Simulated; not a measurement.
This script for a projected density of states of GaGe, space group F-43m with the program, Python API holds a mistake.

`pdos_gage.py`:
```python
'''Which atoms and shells make the states of GaGe.'''

import dft as az
import matplotlib.pyplot as plt
import numpy as np

lattice = az.Lattice.of(
    [0.0, 2.897844, 2.897844],
    [2.897844, 0.0, 2.897844],
    [2.897844, 2.897844, 0.0],
)
sites = [
    ('Ga', [0.75, 0.75, 0.75]),
    ('Ge', [0.0, 0.0, 0.0]),
]
cell = az.Crystal(lattice=lattice)
for symbol, position in sites:
    cell = cell.atom(symbol, position)

base = (
    cell.calculation()
    .functional('PBE')
    .basis(450)  # plane waves up to this kinetic energy
    .kpoints(density=3.4)  # symmetry reduces this mesh to its irreducible points
    .occupations('fermi_dirac', width=100 * az.meV)  # smearing steadies the SCF of a metal
    .scf(extra_bands=10)
    .density_of_states(projected=True, energy_step=0.1)  # states per eV and cell
)
out = base.run(threads=1, backend='cpu')
data = out.report

dos = out.density_of_states()
energy = np.asarray(dos.energies_ev)
curves = {}
for site in out.projected_density_of_states().sites:
    for shell in site.shells:
        weight = sum(np.sum(curve.g_bin_mean_per_ev, axis=0) for curve in shell.curves)
        name = f'{site.species} {shell.label}'
        curves[name] = curves.get(name, 0) + weight

window = (energy > -10) & (energy < 6)
fig, ax = plt.subplots(figsize=(5.5, 3.5))
for name, g in curves.items():
    if g[window].max() > 0.05:
        ax.plot(energy[window], g[window], label=name, lw=1)
        print(f'{name:8s} peak {g[window].max():7.3f} states/eV at {energy[window][g[window].argmax()]:6.2f} eV')
ax.set(xlabel='E - E_F (eV)', ylabel='states/eV')
ax.legend(fontsize=7)
fig.tight_layout()
fig.savefig('pdos.png', dpi=100)
```

`python pdos_gage.py` gives:
```text
Ga 4S    peak   0.744 states/eV at   1.22 eV
Ga 4P    peak   0.682 states/eV at   5.22 eV
Ga 3D    peak  58.437 states/eV at  -7.98 eV
Ge 4S    peak   0.701 states/eV at  -1.38 eV
Ge 4P    peak   0.974 states/eV at   5.22 eV
```

The script ran to its end, but the result can't be trusted. Why?

The fault: the energies of the density of states are absolute, and the Fermi level isn't subtracted. Mended:

```diff
--- before
+++ after
@@ -32,3 +32,3 @@
 dos = out.density_of_states()
-energy = np.asarray(dos.energies_ev)
+energy = np.asarray(dos.energies_ev) - dos.fermi_ev
 curves = {}
```

The mended script runs so:

```console
$ python pdos_gage.py
Ga 4S    peak   0.744 states/eV at  -5.10 eV
Ga 4P    peak   1.052 states/eV at   5.30 eV
Ge 4S    peak   0.701 states/eV at  -7.70 eV
Ge 4P    peak   0.974 states/eV at  -1.10 eV
```

For a metal this k-point mesh is coarse: on a finer one energies can move by several to tens of meV an atom and pressures by half a GPa or more, differences at one mesh by less. Peaks are the largest values inside the energy window taken; deeper bands lie outside it. The structure comes from a database of computed cells and needn't be a stable or known phase. Curves are summed over the cell's atoms. Only shells that the potentials hold have channels, so projections don't add up to the total, least of all where a shell is missing (p of most metals); heights and places of peaks move with the mesh. The density of states is complete only as far up as bands were computed. The whole script took 2.1 s on 1 thread of Intel(R) Xeon(R) 6975P-C (Granite Rapids), on a shared host, peak memory 0.44 GiB.

(Lines on the test bed's own set-up are left out of the output.)
